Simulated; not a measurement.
# Al4NiPd3: a trial structure relaxed, part 2 of 2

The task: take a trial cell of Al4NiPd3 to zero force and stress.

DFT PBE, scalar-relativistic, plane waves, PAW.

**4. Final relaxation**

The end of the coarse run is made exact in the group found at a tolerance of 0.06 Å and reduced to its primitive cell. The moments had died out, so spin is switched off.

input.yaml

```yaml
crystal:
  lattice:
    - [4.285739781, 0.0, 0.0]
    - [0.0, 4.285739781, 0.0]
    - [0.0, 0.0, 6.095516756]
  atoms:
    - { symbol: Al, position: [0.5, 0.0, 0.7398373275] }
    - { symbol: Al, position: [0.5, 0.0, 0.2601626725] }
    - { symbol: Al, position: [0.0, 0.5, 0.7398373275] }
    - { symbol: Al, position: [0.0, 0.5, 0.2601626725] }
    - { symbol: Ni, position: [0.5, 0.5, 0.5] }
    - { symbol: Pd, position: [0.0, 0.0, 0.5] }
    - { symbol: Pd, position: [0.0, 0.0, 0.0] }
    - { symbol: Pd, position: [0.5, 0.5, 0.0] }
basis:
  ecutwfc: 420
kpoints:
  mp_grid: { grid: [10, 10, 6] }
hamiltonian:
  xc: pbe
scf:
  occupations: { method: gaussian, width: 0.1 }
output:
  forces: true
  stress: true
  eigenvalues: true
  write_density: true
  write_potential: true
  elf: true
  volumetric_format: npy
relax:
  adjacent_minimum: "off"
  f_tol: 0.01
  max_steps: 80
  cell: { stress_tol: 0.05 }
```

The run is started by

```
dft run input.yaml --threads 1 --pin off --max-ram 2560MiB --backend cpu --events-out ev --progress --plain --runs-dir out
```

Standard output, cut to the lines that bear on the results:

```text
Warning: RAYON_NUM_THREADS=1 ignored (pool sized by the plan → 1); use --threads N
[...]
Pseudopotentials: kind: paw
Pseudopotential: Al, paw, valence charge 3, recommended cutoff 420 eV (normal), Al.paw
Pseudopotential: Ni, paw, valence charge 18, recommended cutoff 420 eV (normal), Ni.paw
Pseudopotential: Pd, paw, valence charge 18, recommended cutoff 420 eV (normal), Pd.paw
Functional definition: PBE
[...]
Crystal: 8 atoms, lattice volume = 111.960 Å³
Basis set: ecut = 420 eV, 2173 PW (Γ), exchange–correlation on 60×60×90 points (8 copies of the dense FFT grid, shifted against one another)
Bands: 51, of which v1, the nominal top of the filled ones, is band 42 counted from 1 (41 counted from 0)
Symmetry: 16 space group operations
Space group: P4/mmm (ITA 123), of the structure as read, at distance tolerance 4.8e-5 Å
k-points: 84 of 600
[...]
        0.000000       0.000000       0.019414
  P = ⅓ Tr σ = -0.0096 GPa (-0.096 kbar)
--- Band table (eV; the first three rows and the last of 84) ---
[...]
--- Relaxed structure (3 steps of the walk, 3 accepted, 1 SCFs on fresh bases) ---
  F+E_penalty+E_count = -28914.59924102 eV   max|allowed force component| = 3.615e-3 eV/Å   (the final SCF, on the basis selected at the relaxed cell)
  cell:  # Å, volume = 111.9271 Å³
    - [4.27673964113262, 0.0, 0.0]
    - [0.0, 4.27673964113262, 0.0]
    - [0.0, 0.0, 6.119411291352484]
  atoms:
    - { symbol: Al, position: [0.5, -3.9715799534462504e-36, 0.7409024649582097] }
    - { symbol: Al, position: [0.5, 1.821221746607949e-36, 0.25909753504179023] }
    - { symbol: Al, position: [1.0190064808731706e-34, 0.5, 0.7409024649582097] }
    - { symbol: Al, position: [8.504886132352301e-35, 0.5, 0.25909753504179023] }
    - { symbol: Ni, position: [0.5, 0.5, 0.5] }
    - { symbol: Pd, position: [5.274960335958445e-35, 2.2600703602484186e-36, 0.5] }
    - { symbol: Pd, position: [-2.3934803387951215e-34, 2.4729119378640464e-35, 0.0] }
    - { symbol: Pd, position: [0.5, 0.5, 0.0] }
```

Wall time 4.3 min (1 thread of AMD EPYC, shared host); peak memory 0.68 GiB.

Relaxation path:

```
step  E - E(step 1) (eV/cell)  largest force component (eV/Å)  pressure (GPa)  volume (Å³)
   1                   0.0000                          0.0735           -0.05       111.96
   2                  -0.0015                          0.0013            0.10       111.85
   3                  -0.0016                          0.0036           -0.01       111.93
   4                  -0.0016                          0.0036           -0.01       111.93
```

Step 1 is the start. Step 4 repeats the geometry before it on a plane-wave basis chosen anew for that cell, so its energy need not be comparable with the rows above.

|  | before | after | change |
| --- | --- | --- | --- |
| a (Å) | 4.286 | 4.277 | -0.2 % |
| b (Å) | 4.286 | 4.277 | -0.2 % |
| c (Å) | 6.096 | 6.119 | +0.4 % |
| volume (Å³/atom) | 13.99 | 13.99 | 0.0 % |
| shortest distance (Å) | 2.594 | 2.597 | +0.1 % |
| space group (0.01 Å) | P4/mmm | P4/mmm | same |

The run keeps the 16 symmetry operations of the start, so it could not have lowered the symmetry.

Density in a lattice plane of the grid's cell (edges 4.28 and 6.12 Å, at 0.500 of the third edge), which holds Al and Ni and Pd.

Ten even steps from ' ' (0.06 e/Å³) to '@' (55.50 e/Å³):
```
              ..::..            
                                
                                
                                
                                
                                
                                
                                
              ::==::            
            ..++@@++..          
              ::==::            
                                
                                
                                
                                
                                
                                
                                
              ..::..            
            ..::::::..          
```
Columns run along the first of these edges and rows up along the second, over one cell in 16 and 20 even steps from the bottom left corner. Atoms in the plane (fractional): Al at (0.00, 0.74), Al at (0.00, 0.26), Ni at (0.50, 0.50), Pd at (0.50, 0.00).

ELF in the same plane.

Ten even steps from ' ' (0.03) to '@' (0.71):
```
++++++==--++##**++**##++--==++++
++****++====++######++====++****
..::++##++----======----++##++::
    ::****==--::::::--==****::  
::    ==**++==------==++**==    
..  ..++##++==::::::==++##++..  
  ..==##**==::::::::::==**##==..
==++****==::::------::::==****++
******++--::--**##**--::--++****
****++==::::==##@@##==::::==++**
******++--::--**##**--::--++****
==++****==::::------::::==****++
  ..==##**==::::::::::==**##==..
..  ..++##++==::::::==++##++..  
::    ==**++==------==++**==    
    ::****==--::::::--==****::  
..::++##++----======----++##++::
++****++====++######++====++****
++++++==--++##**++**##++--==++++
++++==----**##==::==##**----==++
```
Columns run along the first of these edges and rows up along the second, over one cell in 16 and 20 even steps from the bottom left corner. Atoms in the plane (fractional): Al at (0.00, 0.74), Al at (0.00, 0.26), Ni at (0.50, 0.50), Pd at (0.50, 0.00).

Both are smooth fields of the valence electrons: close to the nuclei they are not physical.

The highest ELF values outside the cores: 0.54 on the Al–Pd line, 1.0 Å from Al; 0.53 on the Al–Ni line, 1.0 Å from Al.

**5. Variant: occupations.method fermi_dirac, occupations.width 0.05, scf.algorithm density_mixing**

input.yaml

```yaml
crystal:
  lattice:
    - [4.2767396411, 0.0, 0.0]
    - [0.0, 4.2767396411, 0.0]
    - [0.0, 0.0, 6.1194112914]
  atoms:
    - { symbol: Al, position: [0.5, 0.0, 0.740902465] }
    - { symbol: Al, position: [0.5, 0.0, 0.259097535] }
    - { symbol: Al, position: [0.0, 0.5, 0.740902465] }
    - { symbol: Al, position: [0.0, 0.5, 0.259097535] }
    - { symbol: Ni, position: [0.5, 0.5, 0.5] }
    - { symbol: Pd, position: [0.0, 0.0, 0.5] }
    - { symbol: Pd, position: [0.0, 0.0, 0.0] }
    - { symbol: Pd, position: [0.5, 0.5, 0.0] }
basis:
  ecutwfc: 420
kpoints:
  mp_grid: { grid: [10, 10, 6] }
hamiltonian:
  xc: pbe
scf:
  occupations: { method: fermi_dirac, width: 0.05 }
  algorithm: density_mixing
output:
  forces: true
  eigenvalues: true
  stress: true
```

The run is started by

```
dft run input.yaml --threads 1 --pin off --max-ram 2560MiB --backend cpu --events-out ev --progress --plain --runs-dir out
```

Standard output, cut to the lines that bear on the results:

```text
Warning: RAYON_NUM_THREADS=1 ignored (pool sized by the plan → 1); use --threads N
[...]
[... 5 set-up lines as earlier in the session ...]
[...]
Crystal: 8 atoms, lattice volume = 111.927 Å³
Basis set: ecut = 420 eV, 2181 PW (Γ), exchange–correlation on 60×60×90 points (8 copies of the dense FFT grid, shifted against one another)
Bands: 51, of which v1, the nominal top of the filled ones, is band 42 counted from 1 (41 counted from 0)
[... 2 set-up lines as earlier in the session ...]
k-points: 84 of 600
[...]
SCF converged after 7 iterations
Free energy (F): -28914.604295 eV
[...]
E sigma→0 (E₀):  -28914.591507 eV
Entropy (-TS):   -0.025577 eV (-3.197 meV/atom)
Fermi energy:    14.906785 eV
[...]
--- Forces (eV/Å), atoms counted from 1 ---
  atom   1  Al     0.00000000     0.00000000    -0.00199819
  atom   2  Al     0.00000000     0.00000000     0.00199819
  atom   3  Al     0.00000000     0.00000000    -0.00199819
  atom   4  Al     0.00000000     0.00000000     0.00199819
  atom   5  Ni    -0.00000000    -0.00000000     0.00000000
  atom   6  Pd    -0.00000000    -0.00000000     0.00000000
  atom   7  Pd     0.00000000     0.00000000     0.00000000
  atom   8  Pd     0.00000000    -0.00000000     0.00000000
[...]
--- Stress (GPa, compression-positive) ---
       -0.010432       0.000000       0.000000
        0.000000      -0.010432       0.000000
        0.000000       0.000000       0.006659
  P = ⅓ Tr σ = -0.0047 GPa (-0.047 kbar)
--- Band table (eV; the first three rows and the last of 84) ---
[...]
```

Wall time 47 s (1 thread of AMD EPYC, shared host); peak memory 0.65 GiB.

| run | ending | energy change | pressure (GPa) | gap (eV) | force (eV/Å) | cycles | time |
| --- | --- | --- | --- | --- | --- | --- | --- |
| step 4 | converged | 0 | 0.0 | 0.00 | 0.00 | - | 4.3 min |
| variant | converged | 0.0 meV/atom (σ→0) | 0.0 | 0.00 | 0.00 | 7 | 47 s |


**6. What came out**

The summary covers parts 1 to 2. Changes of volume or cell count from the first structure of part 1.

| quantity | value |
| --- | --- |
| symmetry at the end (tolerance 0.05 Å) | space group P4/mmm (No. 123) |
| conventional cell | a = 4.277 Å, b = 4.277 Å, c = 6.119 Å, α = 90.00°, β = 90.00°, γ = 90.00° |
| volume | 13.99 Å³/atom |
| energy over the elements | -0.79 eV/atom |
| gap on the mesh | none (metal) |

The space group P4/mmm (No. 123) is kept, and the volume per atom shrinks by 4.4 % from the first guess. It lies below the elements, which doesn't yet make it stable: competing phases were not computed in this session. No finished test with a distortion of lower symmetry is shown, so the end may be a saddle point. A spin-polarised run here lost its starting moments, which speaks against magnetism, though one start doesn't rule it out. Other magnetic orders were not searched.
